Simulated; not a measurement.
Crystal: RuRh.

```xyz
2
Lattice="2.7094 0.0000 0.0000 -1.3547 2.3464 0.0000 0.0000 0.0000 4.2984" Properties=species:S:1:pos:R:3 pbc="T T T"
Rh    1.3547    0.7821    0.0000
Ru    0.0000    0.0000    2.1492
```

The cell comes from a database or a generator and needn't be the stable form of this composition.

```yaml
Program: an electronic-structure code
Task: relaxation of cell and atoms
Functional: HSEsol
Potentials_or_basis: built-in PAW
Cutoff: "420 eV (not typed: the program's choice for these potentials)"
k_mesh: 6 × 6 × 3
Occupations: fermi-dirac, width 0.05 eV
Spin: no spin polarisation
```

At the start: volume 13.66 Å³/atom.

Where does the relaxation end?

It ends after 5 steps and the volume is 13.07 Å³/atom (-4.3 %); space group P-6m2 (No. 187, to 0.05 Å).

The path:
```tsv
step	energy change (eV)	largest force (eV/Å)	volume (Å³)
1	0.0000	0.0000	27.33
2	-0.0557	0.0000	26.25
3	-0.0564	0.0000	26.13
4	-0.0564	0.0000	26.14
5	-0.0557	0.0000	26.14
```

Final structure:
```
Rh Ru
1.0
     2.67529    0.00000    0.00000
    -1.33765    2.31687    0.00000
     0.00000    0.00000    4.21769
Rh Ru
1 1
Direct
  0.66667 0.33333 0.00000
  0.00000 0.00000 0.50000
```

Caveat: the k mesh is coarse (spacing up to 0.49 Å⁻¹), so the values aren't converged, least of all with exact exchange; the plane-wave basis is chosen anew once the cell has moved, so the energies of steps on either side of that aren't comparable; the PAW data sets come from PBE, with cores solved anew for the run's functional, which leaves a small shift of forces and pressure.

The HSEsol cell relaxation behind this (2 atoms in its input) took 46 s on one NVIDIA H100 GPU, with 2 threads of AMD EPYC 7R13 (Zen 3). The host was shared, so the time is rough. The program was a development build.
